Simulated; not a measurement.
# SiB4Mo: one candidate of a structure search, part 3 of 3

The task: take a trial cell of SiB4Mo to zero force and stress.

DFT PBE, scalar-relativistic, plane waves, PAW.

### Step 4. Spin check on a coarse mesh

The input, input.yaml:

```yaml
crystal:
  lattice:
    - [0.0, 2.9545370563, 2.9545370563]
    - [2.9545370563, 0.0, 2.9545370563]
    - [2.9545370563, 2.9545370563, 0.0]
  atoms:
    - { symbol: Si, position: [0.0, 0.0, 0.0] }
    - { symbol: B, position: [0.6114415348, 0.6114415348, 0.1656753957] }
    - { symbol: B, position: [0.6114415348, 0.1656753957, 0.6114415348] }
    - { symbol: B, position: [0.1656753957, 0.6114415348, 0.6114415348] }
    - { symbol: B, position: [0.6114415348, 0.6114415348, 0.6114415348] }
    - { symbol: Mo, position: [0.25, 0.25, 0.25], spin: 1.0 }
basis:
  ecutwfc: 420
kpoints:
  mp_grid: { grid: [6, 6, 6] }
hamiltonian:
  xc: pbe
scf:
  occupations: { method: gaussian, width: 0.1 }
  lower_state_search: "off"
output:
  forces: true
  stress: true
  eigenvalues: true
  populations: true
magnetization:
  spin_polarized: true
```

Launch:

```sh
$ dft run input.yaml --threads 1 --pin off --max-ram 2560MiB --backend cpu --events-out ev --progress --plain --runs-dir out
```

Log, cut to the lines that bear on the results:

```text
[...]
SCF converged after 15 iterations
Magnetization: 0.0000 μB (15.0000 up, 15.0000 down)
Absolute magnetization: 0.0000 μB (∫|ρ↑−ρ↓|, with the PAW one-centre terms)
Spin contamination: 0.0000 ħ² per cell (⟨S²⟩ above its minimum at these occupations)
[...]
        0.000000      -0.000000      -0.067246
  P = ⅓ Tr σ = -0.0672 GPa (-0.672 kbar)
--- Band table (eV; the first three rows and the last of 32) ---
[... band rows left out ...]
[...]
--- Löwdin populations: 6 sites ---
  site symbol       q [e]    m [muB]
     0     Si      3.2827     0.0000
     1      B      3.1843    -0.0000
     2      B      3.1843    -0.0000
     3      B      3.1843    -0.0000
     4      B      3.1843    -0.0000
     5     Mo     13.7645    -0.0000
  spilling = 0.007184 (of n_electrons = 30.000000)
```

Run time: 7.8 s. Hardware: 1 thread of Arm Neoverse V1, shared host; peak memory 0.38 GiB.

Per atom:

```tsv
atom	Löwdin electrons
Si1	3.28
B2	3.18
B3	3.18
B4	3.18
B5	3.18
Mo6	13.76
```

The Löwdin counts miss 0.22 of the 30 electrons, which the atomic orbitals do not span, so they are no charges.

The same cell is solved with trial moments on Mo. The largest site moment that stays is 0.00 μB and the cell's total 0.00 μB. The workflow keeps spin only above 0.25 μB on a site, so the next run goes without spin.

### Step 5. Final relaxation

The end of the coarse run is made exact in the group found at a tolerance of 0.06 Å and reduced to its primitive cell.

input.yaml: that of step 4 with these lines changed.

```diff
@@ -11,3 +11,3 @@
     - { symbol: B, position: [0.6114415348, 0.6114415348, 0.6114415348] }
-    - { symbol: Mo, position: [0.25, 0.25, 0.25], spin: 1.0 }
+    - { symbol: Mo, position: [0.25, 0.25, 0.25] }
 basis:
@@ -15,3 +15,3 @@
 kpoints:
-  mp_grid: { grid: [6, 6, 6] }
+  mp_grid: { grid: [12, 12, 12] }
 hamiltonian:
@@ -20,3 +20,2 @@
   occupations: { method: gaussian, width: 0.1 }
-  lower_state_search: "off"
 output:
@@ -25,4 +24,6 @@
   eigenvalues: true
-  populations: true
-magnetization:
-  spin_polarized: true
+relax:
+  adjacent_minimum: "off"
+  f_tol: 0.01
+  max_steps: 80
+  cell: { stress_tol: 0.05 }
```

Launch:

```sh
$ dft run input.yaml --threads 1 --pin off --max-ram 2560MiB --backend cpu --events-out ev --progress --plain --runs-dir out
```

Log:

```text
Warning: RAYON_NUM_THREADS=1 ignored (pool sized by the plan → 1); use --threads N
Engine: dft, aarch64-unknown-linux-gnu
Pseudopotentials: kind: paw
Pseudopotential: Si, paw, valence charge 4, recommended cutoff 420 eV (normal), Si.paw
Pseudopotential: B, paw, valence charge 3, recommended cutoff 420 eV (normal), B.paw
Pseudopotential: Mo, paw, valence charge 14, recommended cutoff 420 eV (normal), Mo.paw
Functional definition: PBE
  parameter kappa = 0.804
  parameter beta = 0.06672455060314922
  exchange = pbe_x(kappa = kappa, mu = beta*pi^2/3)
  correlation = pbe_c(beta = beta)
Crystal: 6 atoms, lattice volume = 51.582 Å³
Basis set: ecut = 420 eV, 965 PW (Γ), exchange–correlation on 60×60×60 points (8 copies of the dense FFT grid, shifted against one another)
Bands: 21, of which v1, the nominal top of the filled ones, is band 15 counted from 1 (14 counted from 0)
Symmetry: 24 space group operations
Space group: F-43m (ITA 216), of the structure as read, at distance tolerance 3.7e-5 Å
k-points: 72 of 1728 (time reversal used)
Non-local potential: Si, projectors of the file, l = 0: 2, l = 1: 2, l = 2: 2
Non-local potential: B, projectors of the file, l = 0: 2, l = 1: 2, l = 2: 1
Non-local potential: Mo, projectors of the file, l = 0: 3, l = 1: 2, l = 2: 2, l = 3: 1
PAW form: soft (Blöchl's): semilocal exchange-correlation on the pseudo side does not see the compensation charge
PAW one-centre angular grid: Si, 110 points (default); XC on 64 Gauss nodes
PAW one-centre angular grid: B, 110 points (default); XC on 64 Gauss nodes
PAW one-centre angular grid: Mo, 590 points (default); XC on 64 Gauss nodes
Initial density: superposition of atomic densities (neutral atoms: chi_scale 0, normalization atom), corrected by the library's trained network
Initial wavefunctions: pseudopotential atomic-orbital guess
Functional: x = pbe(κ = 0.804, μ = 0.2195149727645171), c = pbe(β = 0.06672455060314922)
SCF iter   1: F=—  HF=-6212.240244 eV  |F-HF|=—  |Δ(HF+E_count)|=         —  Δρ=1.28e-2  dr2=1.18e-1  ethr=1.77e-3  ⟨swp⟩=5.5  Hψ=7499  notcnv=0
preconditioner: auto → Kerker (q_TF=auto, 2.493 Å⁻¹)  [metal: Δε(μ)=0.118 eV  Ē_g=9.187 eV  σ=0.100 eV  W_gap=0.48  n_scr=14 (ndim 8)  ℏωp=24.3 eV  f_vac=0.000  D(μ)=0.44/eV (n_scr^D=0)]
SCF iter   2: F=—  HF=-6212.224503 eV  |F-HF|=—  |Δ(HF+E_count)|=   1.57e-2  Δρ=6.18e-3  dr2=2.44e-2  ethr=3.93e-4  ⟨swp⟩=1.0  Hψ=2088  notcnv=0
SCF iter   3: F=—  HF=-6212.220160 eV  |F-HF|=—  |Δ(HF+E_count)|=   4.34e-3  Δρ=1.02e-3  dr2=4.08e-4  ethr=8.13e-5  ⟨swp⟩=2.2  Hψ=1787  notcnv=0  defer=2
SCF iter   4: F=—  HF=-6212.220053 eV  |F-HF|=—  |Δ(HF+E_count)|=   1.06e-4  Δρ=1.09e-4  dr2=7.54e-6  ethr=1.36e-6  ⟨swp⟩=2.4  Hψ=2038  notcnv=0  defer=2
SCF iter   5: F=—  HF=-6212.220052 eV  |F-HF|=—  |Δ(HF+E_count)|=   1.57e-6  Δρ=1.75e-5  dr2=1.17e-7  ethr=2.51e-8  ⟨swp⟩=2.3  Hψ=2078  notcnv=0  defer=4
SCF iter   6: F=-6212.220052 eV  HF=-6212.220052 eV  |F-HF|=2.81e-10  |Δ(HF+E_count)|=   1.87e-8  Δρ=2.23e-6  dr2=1.72e-9  ethr=3.33e-10  ⟨swp⟩=8.2  Hψ=5999  notcnv=0
SCF 1 converged in 6 iterations: F = -6212.220052 eV  dr2 = 1.72e-9
relax step   1: F+E_penalty+E_count = -6212.22005186 eV  Δ(F+E_penalty+E_count) = +0.000e0 eV  max|allowed force component| = 3.376e-2 eV/Å  Δτ_max = 0.0000 Å  P = -0.229 GPa  Ω = 51.582 Å³  (6 SCF iters, dr2 threshold 1.00e-7 eV, accepted)
Crystal: 6 atoms, lattice volume = 51.500 Å³
Initial density: handed on by an earlier stage of this run
Initial wavefunctions: those handed on with the density
iter 1 solved again at ethr=8.57e-8 eV; its pass at ethr=3.10e-3 eV (dr2=2.57e-5 eV) is discarded
SCF iter   1: F=—  HF=-6212.220496 eV  |F-HF|=—  |Δ(HF+E_count)|=         —  Δρ=1.85e-4  dr2=2.51e-5  ethr=8.57e-8  ⟨swp⟩=2.0  Hψ=8149  notcnv=0
preconditioner: auto → Kerker (q_TF=auto, 2.493 Å⁻¹)  [metal: Δε(μ)=0.068 eV  Ē_g=9.222 eV  σ=0.100 eV  W_gap=0.36  n_scr=14 (ndim 8)  ℏωp=24.3 eV  f_vac=0.000  D(μ)=0.60/eV (n_scr^D=0)]
SCF iter   2: F=—  HF=-6212.220490 eV  |F-HF|=—  |Δ(HF+E_count)|=   6.48e-6  Δρ=1.08e-4  dr2=8.92e-6  ethr=8.35e-8  ⟨swp⟩=1.0  Hψ=1512  notcnv=0
iter 3 did not close the SCF: its close was put off for the readings that it lacked (scf_convergence_deferred on its scf_iter line)
SCF iter   3: F=-6212.220487 eV  HF=-6212.220487 eV  |F-HF|=1.32e-8  |Δ(HF+E_count)|=   3.18e-6  Δρ=8.99e-6  dr2=3.60e-8  ethr=2.97e-8  ⟨swp⟩=2.0  Hψ=2210  notcnv=0
iter 4 did not close the SCF: its close was put off for the readings that it lacked (scf_convergence_deferred on its scf_iter line)
SCF iter   4: F=-6212.220487 eV  HF=-6212.220487 eV  |F-HF|=2.07e-10  |Δ(HF+E_count)|=  9.75e-10  Δρ=2.26e-6  dr2=1.46e-9  ethr=1.20e-10  ⟨swp⟩=2.0  Hψ=2264  notcnv=0
iter 5 did not close the SCF: its close was put off for the readings that it lacked (scf_convergence_deferred on its scf_iter line)
SCF iter   5: F=-6212.220487 eV  HF=-6212.220487 eV  |F-HF|=9.09e-12  |Δ(HF+E_count)|=  3.82e-11  Δρ=2.71e-7  dr2=2.73e-11  ethr=4.87e-12  ⟨swp⟩=2.6  Hψ=2457  notcnv=0
SCF iter   6: F=-6212.220487 eV  HF=-6212.220487 eV  |F-HF|=2.73e-12  |Δ(HF+E_count)|=  5.46e-12  Δρ=2.74e-8  dr2=2.19e-13  ethr=1.00e-12  ⟨swp⟩=1.0  Hψ=3312  notcnv=0
SCF 2 converged in 6 iterations: F = -6212.220487 eV  dr2 = 2.19e-13
relax step   2: F+E_penalty+E_count = -6212.22048680 eV  Δ(F+E_penalty+E_count) = -4.349e-4 eV  max|allowed force component| = 3.084e-2 eV/Å  Δτ_max = 0.0013 Å  P = +0.071 GPa  Ω = 51.500 Å³  energy of the carried Pulay correction = +1.047e-4 eV  (6 SCF iters, dr2 threshold 1.31e-7 eV, accepted)
Crystal: 6 atoms, lattice volume = 51.448 Å³
iter 1 solved again at ethr=6.70e-6 eV; its pass at ethr=3.10e-3 eV (dr2=2.01e-3 eV) is discarded
SCF iter   1: F=—  HF=-6212.221742 eV  |F-HF|=—  |Δ(HF+E_count)|=         —  Δρ=1.43e-3  dr2=2.07e-3  ethr=6.70e-6  ⟨swp⟩=1.2  Hψ=6975  notcnv=0
preconditioner: auto → Kerker (q_TF=auto, 2.494 Å⁻¹)  [metal: Δε(μ)=0.081 eV  Ē_g=9.223 eV  σ=0.100 eV  W_gap=0.41  n_scr=14 (ndim 8)  ℏωp=24.3 eV  f_vac=0.000  D(μ)=0.46/eV (n_scr^D=0)]
SCF iter   2: F=—  HF=-6212.221262 eV  |F-HF|=—  |Δ(HF+E_count)|=   4.80e-4  Δρ=7.83e-4  dr2=6.01e-4  ethr=6.70e-6  ⟨swp⟩=1.3  Hψ=1697  notcnv=0
SCF iter   3: F=—  HF=-6212.221056 eV  |F-HF|=—  |Δ(HF+E_count)|=   2.07e-4  Δρ=3.04e-4  dr2=8.98e-5  ethr=2.00e-6  ⟨swp⟩=2.0  Hψ=2117  notcnv=0
SCF iter   4: F=—  HF=-6212.221031 eV  |F-HF|=—  |Δ(HF+E_count)|=   2.43e-5  Δρ=4.56e-5  dr2=9.41e-7  ethr=2.99e-7  ⟨swp⟩=2.1  Hψ=2079  notcnv=0
SCF iter   5: F=—  HF=-6212.221031 eV  |F-HF|=—  |Δ(HF+E_count)|=   3.31e-7  Δρ=8.02e-6  dr2=2.20e-8  ethr=1.98e-10  ⟨swp⟩=3.4  Hψ=6483  notcnv=0
SCF iter   6: F=-6212.221031 eV  HF=-6212.221031 eV  |F-HF|=7.09e-11  |Δ(HF+E_count)|=   2.14e-9  Δρ=9.37e-7  dr2=3.10e-10  ethr=7.32e-11  ⟨swp⟩=2.0  Hψ=4430  notcnv=0
SCF 3 converged in 6 iterations: F = -6212.221031 eV  dr2 = 3.10e-10
relax step   3: F+E_penalty+E_count = -6212.22103088 eV  Δ(F+E_penalty+E_count) = -5.441e-4 eV  max|allowed force component| = 1.183e-2 eV/Å  Δτ_max = 0.0071 Å  P = -0.213 GPa  Ω = 51.448 Å³  energy of the carried Pulay correction = +1.713e-4 eV  (6 SCF iters, dr2 threshold 5.95e-8 eV, accepted)
Crystal: 6 atoms, lattice volume = 51.428 Å³
iter 1 solved again at ethr=5.18e-7 eV; its pass at ethr=3.10e-3 eV (dr2=1.56e-4 eV) is discarded
SCF iter   1: F=—  HF=-6212.221190 eV  |F-HF|=—  |Δ(HF+E_count)|=         —  Δρ=3.86e-4  dr2=1.59e-4  ethr=5.18e-7  ⟨swp⟩=1.0  Hψ=6960  notcnv=0
preconditioner: auto → Kerker (q_TF=auto, 2.494 Å⁻¹)  [metal: Δε(μ)=0.078 eV  Ē_g=9.232 eV  σ=0.100 eV  W_gap=0.40  n_scr=14 (ndim 8)  ℏωp=24.3 eV  f_vac=0.000  D(μ)=0.51/eV (n_scr^D=0)]
SCF iter   2: F=—  HF=-6212.221156 eV  |F-HF|=—  |Δ(HF+E_count)|=   3.44e-5  Δρ=2.00e-4  dr2=4.01e-5  ethr=5.18e-7  ⟨swp⟩=1.8  Hψ=1979  notcnv=0
SCF iter   3: F=—  HF=-6212.221138 eV  |F-HF|=—  |Δ(HF+E_count)|=   1.72e-5  Δρ=7.49e-5  dr2=5.83e-6  ethr=1.34e-7  ⟨swp⟩=2.2  Hψ=2098  notcnv=0
SCF iter   4: F=-6212.221137 eV  HF=-6212.221137 eV  |F-HF|=3.22e-8  |Δ(HF+E_count)|=   1.79e-6  Δρ=1.14e-5  dr2=6.41e-8  ethr=3.78e-10  ⟨swp⟩=3.6  Hψ=6327  notcnv=0
SCF 4 converged in 4 iterations: F = -6212.221137 eV  dr2 = 6.41e-8
relax step   4: F+E_penalty+E_count = -6212.22113653 eV  Δ(F+E_penalty+E_count) = -1.056e-4 eV  max|allowed force component| = 2.795e-4 eV/Å  Δτ_max = 0.0016 Å  P = +0.006 GPa  Ω = 51.428 Å³  energy of the carried Pulay correction = +1.971e-4 eV  (4 SCF iters, dr2 threshold 1.14e-7 eV, accepted)
Initial wavefunctions: pseudopotential atomic-orbital guess (no wavefunctions were taken with the density)
iter 1 solved again at ethr=5.81e-8 eV; its pass at ethr=3.10e-3 eV (dr2=1.74e-5 eV) is discarded
SCF iter   1: F=—  HF=-6212.220914 eV  |F-HF|=—  |Δ(HF+E_count)|=         —  Δρ=1.38e-5  dr2=7.20e-8  ethr=5.81e-8  ⟨swp⟩=3.0  Hψ=11351  notcnv=0
preconditioner: auto → Kerker (q_TF=auto, 2.494 Å⁻¹)  [metal: Δε(μ)=0.078 eV  Ē_g=9.231 eV  σ=0.100 eV  W_gap=0.40  n_scr=14 (ndim 8)  ℏωp=24.3 eV  f_vac=0.000  D(μ)=0.50/eV (n_scr^D=0)]
SCF iter   2: F=—  HF=-6212.220911 eV  |F-HF|=—  |Δ(HF+E_count)|=   2.39e-6  Δρ=8.05e-6  dr2=2.18e-8  ethr=2.40e-10  ⟨swp⟩=2.1  Hψ=2196  notcnv=0
SCF iter   3: F=—  HF=-6212.220911 eV  |F-HF|=—  |Δ(HF+E_count)|=   2.88e-9  Δρ=1.71e-6  dr2=2.26e-9  ethr=7.27e-11  ⟨swp⟩=2.5  Hψ=2246  notcnv=0
SCF iter   4: F=—  HF=-6212.220911 eV  |F-HF|=—  |Δ(HF+E_count)|=  3.17e-10  Δρ=5.85e-7  dr2=1.55e-10  ethr=7.53e-12  ⟨swp⟩=2.3  Hψ=1969  notcnv=0
SCF iter   5: F=-6212.220911 eV  HF=-6212.220911 eV  |F-HF|=9.09e-13  |Δ(HF+E_count)|=  2.46e-11  Δρ=1.11e-7  dr2=4.71e-12  ethr=1.00e-12  ⟨swp⟩=4.6  Hψ=5245  notcnv=0
SCF 5 converged in 5 iterations: F = -6212.220911 eV  dr2 = 4.71e-12
relax step   5: F+E_penalty+E_count = -6212.22091114 eV  Δ(F+E_penalty+E_count) = +2.254e-4 eV  max|allowed force component| = 1.505e-4 eV/Å  Δτ_max = 0.0000 Å  P = -0.001 GPa  Ω = 51.428 Å³  stress off target by 6.79e-4 GPa  SCF on the basis re-selected at this cell (its energy is not comparable with the rows above)  (5 SCF iters)
basis re-selected at this cell: Δ(F+E_penalty+E_count) = +2.254e-4 eV, ΔP = -0.007 GPa vs the last step (what re-selecting the basis moved, of the pressure what is left beyond the Pulay correction that the steps carried, after the strain that the cell walked since its last selection, with what the two solves' SCF thresholds leave and, on support functions, any second-order correction that the steps lacked; it is no measure of the basis error at this ecutwfc). This SCF's stress stands 6.79e-4 GPa from its target on what of the cell is left free (relax.cell.stress_tol is 5.00e-2 GPa) and its largest allowed force component is 1.50e-4 eV/Å (relax.f_tol is 1.00e-2 eV/Å): within both
SCF converged after 5 iterations
Free energy (F): -6212.220911 eV
Harris-Foulkes:  -6212.220911 eV  (|F-HF|=9.09e-13)
Internal energy: -6212.218387 eV  (E = F + TS)
E sigma→0 (E₀):  -6212.219649 eV
Entropy (-TS):   -0.002524 eV (-0.421 meV/atom)
Fermi energy:    16.479535 eV
--- Per-component energies (eV) ---
  E_band       = 10.958845
  E_kinetic    = 681.265459
  E_local      = -1127.710045  (includes V_loc(G=0)·N_el)
  E_nonlocal   = 212.481754
  E_hartree    = 417.525791
  E_xc         = -371.005833
  E_vxc        = -433.705431  (∫ρ·V_xc dr)
  E_paw        = -4027.535127  (= ΣΔE_a)
  E_vpaw       = -156.424448  (= ΣTr[D̂ρ^β])
  E_aug_tail   = 0.000042  (compensation charges beyond the density's cutoff)
  E_ewald      = -1997.240428
  E_smearing   = -0.002524  (= −TS)
  E_closure    = 0.000000  (closes the sum)
  Σ components = -6212.220911   (vs F -6212.220911, Δ=0.00e0)
--- Forces (eV/Å), atoms counted from 1 ---
  atom   1  Si    -0.00000000    -0.00000000    -0.00000000
  atom   2  B      0.00015046     0.00015046    -0.00015046
  atom   3  B      0.00015046    -0.00015046     0.00015046
  atom   4  B     -0.00015046     0.00015046     0.00015046
  atom   5  B     -0.00015046    -0.00015046    -0.00015046
  atom   6  Mo     0.00000000     0.00000000    -0.00000000
  max |Σ_I F_I| component: 1.24e-16 eV/Å
--- Stress (GPa, compression-positive) ---
       -0.000679       0.000000       0.000000
        0.000000      -0.000679       0.000000
        0.000000       0.000000      -0.000679
  P = ⅓ Tr σ = -0.0007 GPa (-0.007 kbar)
--- Band table (eV; the first three rows and the last of 72) ---
  k-point 0: bands = ["-44.9513", "-19.1834", "-19.1834", "-19.1834", "0.1142", "7.2191", "8.2145", "8.2145", "8.2145", "10.7666", "10.7666", "13.1263", "13.1263", "13.1263", "13.8080", "17.3236", "17.3236", "17.3236", "20.3636", "20.3636", "20.3636"]
  k-point 1: bands = ["-44.9512", "-19.1865", "-19.1839", "-19.1839", "0.1954", "6.7927", "8.2543", "8.2543", "8.5123", "10.6517", "10.6517", "12.8398", "13.2910", "13.2910", "14.2424", "17.0921", "17.2562", "17.2562", "20.2362", "20.2362", "20.6681"]
  k-point 2: bands = ["-44.9509", "-19.1950", "-19.1853", "-19.1853", "0.4338", "6.0679", "8.3565", "8.3565", "8.7750", "10.4281", "10.4281", "12.8542", "13.6130", "13.6130", "14.3274", "17.1367", "17.1367", "17.2734", "20.0777", "20.0777", "21.0645"]
  k-point 71: bands = ["-44.9492", "-19.2154", "-19.2149", "-19.2016", "2.7205", "4.9355", "5.2043", "6.4897", "10.3150", "10.4700", "11.8055", "12.3899", "14.0247", "15.0660", "15.4719", "17.8841", "18.0364", "18.2142", "19.0459", "20.1531", "21.0393"]
--- Relaxed structure (4 steps of the walk, 4 accepted, 1 SCFs on fresh bases) ---
  F+E_penalty+E_count = -6212.22091114 eV   max|allowed force component| = 1.505e-4 eV/Å   (the final SCF, on the basis selected at the relaxed cell)
  cell:  # Å, volume = 51.4282 Å³
    - [-4.23552800234446e-34, 2.9515970726846863, 2.9515970726846863]
    - [2.9515970726846863, 8.598440305511306e-35, 2.9515970726846863]
    - [2.9515970726846863, 2.9515970726846863, 2.547686016447792e-35]
  atoms:
    - { symbol: Si, position: [1.2232059279514404e-19, 1.2232059279513937e-20, -3.058014819878624e-20] }
    - { symbol: B, position: [0.6121007670792037, 0.6121007670792037, 0.16369769876238882] }
    - { symbol: B, position: [0.6121007670792037, 0.16369769876238882, 0.6121007670792038] }
    - { symbol: B, position: [0.16369769876238882, 0.6121007670792037, 0.6121007670792038] }
    - { symbol: B, position: [0.6121007670792037, 0.6121007670792037, 0.6121007670792037] }
    - { symbol: Mo, position: [0.25, 0.25, 0.25] }
```

It took 46 s on 1 thread of Arm Neoverse V1, shared host; peak memory 0.46 GiB.

Relaxation path:

| step | energy from step 1 (eV/cell) | largest force component (eV/Å) | pressure (GPa) | volume (Å³) |
| --- | --- | --- | --- | --- |
| 1 | 0.0000 | 0.0338 | -0.23 | 51.58 |
| 2 | -0.0004 | 0.0308 | 0.07 | 51.50 |
| 3 | -0.0010 | 0.0118 | -0.21 | 51.45 |
| 4 | -0.0011 | 0.0003 | 0.01 | 51.43 |
| 5 | -0.0009 | 0.0001 | 0.00 | 51.43 |

Step 1 is the start. Step 5 repeats the geometry before it on a plane-wave basis chosen anew for that cell, so its energy need not be comparable with the rows above.

Lengths and angles in the start's conventional setting:

|  | before | after | change |
| --- | --- | --- | --- |
| a (Å) | 5.909 | 5.903 | -0.1 % |
| b (Å) | 5.909 | 5.903 | -0.1 % |
| c (Å) | 5.909 | 5.903 | -0.1 % |
| volume (Å³/atom) | 8.60 | 8.57 | -0.3 % |
| shortest distance (Å) | 1.863 | 1.872 | +0.5 % |
| space group (0.01 Å) | F-43m | F-43m | same |

Forces and stress were held to the start's 24 operations: a distortion of lower symmetry was not tested.

### Step 6. Changing settings: n_extra_bands 2, lower_state_search off

input.yaml: that of step 5 with these lines changed.

```diff
@@ -20,6 +20,8 @@
   occupations: { method: gaussian, width: 0.1 }
+  n_extra_bands: 2
+  lower_state_search: "off"
 output:
   forces: true
+  eigenvalues: true
   stress: true
-  eigenvalues: true
 relax:
```

Launch:

```sh
$ dft run input.yaml --threads 1 --pin off --max-ram 2560MiB --backend cpu --events-out ev --progress --plain --runs-dir out
```

Log, cut to the lines that bear on the results:

```text
Warning: RAYON_NUM_THREADS=1 ignored (pool sized by the plan → 1); use --threads N
scf.n_extra_bands = 2 over 15 filled bands (N_el = 30.0): the run solves 17 bands
[...]
Pseudopotentials: kind: paw
Pseudopotential: Si, paw, valence charge 4, recommended cutoff 420 eV (normal), Si.paw
Pseudopotential: B, paw, valence charge 3, recommended cutoff 420 eV (normal), B.paw
Pseudopotential: Mo, paw, valence charge 14, recommended cutoff 420 eV (normal), Mo.paw
[...]
  atoms:
    - { symbol: Si, position: [1.7124882991320195e-19, -9.174044459635791e-20, -6.116029639757546e-21] }
    - { symbol: B, position: [0.6121008810867491, 0.6121008810867491, 0.1636973567397526] }
    - { symbol: B, position: [0.6121008810867491, 0.1636973567397526, 0.6121008810867492] }
    - { symbol: B, position: [0.1636973567397526, 0.6121008810867491, 0.6121008810867492] }
    - { symbol: B, position: [0.6121008810867491, 0.6121008810867491, 0.6121008810867491] }
    - { symbol: Mo, position: [0.25, 0.25, 0.25] }
```

Wall time 40 s (1 thread of Arm Neoverse V1, shared host); peak memory 0.45 GiB.

```tsv
run	ending	energy change	pressure (GPa)	gap (eV)	force (eV/Å)	cycles	time
step 5	converged	0	0.0	0.00	0.00	-	46 s
variant	converged	0.0 meV/atom	0.0	0.00	0.00	-	40 s
```

The changed input (band count and search for lower states) leaves the energy the same to the digits printed.

### Step 7. Results

What follows sums up all 3 parts. Changes of volume or cell count from the first structure of part 1.

| quantity | value |
| --- | --- |
| symmetry at the end (tolerance 0.05 Å) | space group F-43m (No. 216) |
| conventional cell | a = 5.903 Å, b = 5.903 Å, c = 5.903 Å, α = 90.00°, β = 90.00°, γ = 90.00° |
| volume | 8.57 Å³/atom |
| energy over the elements | +0.55 eV/atom |
| gap on the mesh | none (metal) |

The space group F-43m (No. 216) is kept, and the volume per atom shrinks by 15.0 % from the first guess. The formation energy is positive, so the separate elements lie lower. No finished test with a distortion of lower symmetry is shown, so the end may be a saddle point. Other magnetic orders were not searched.
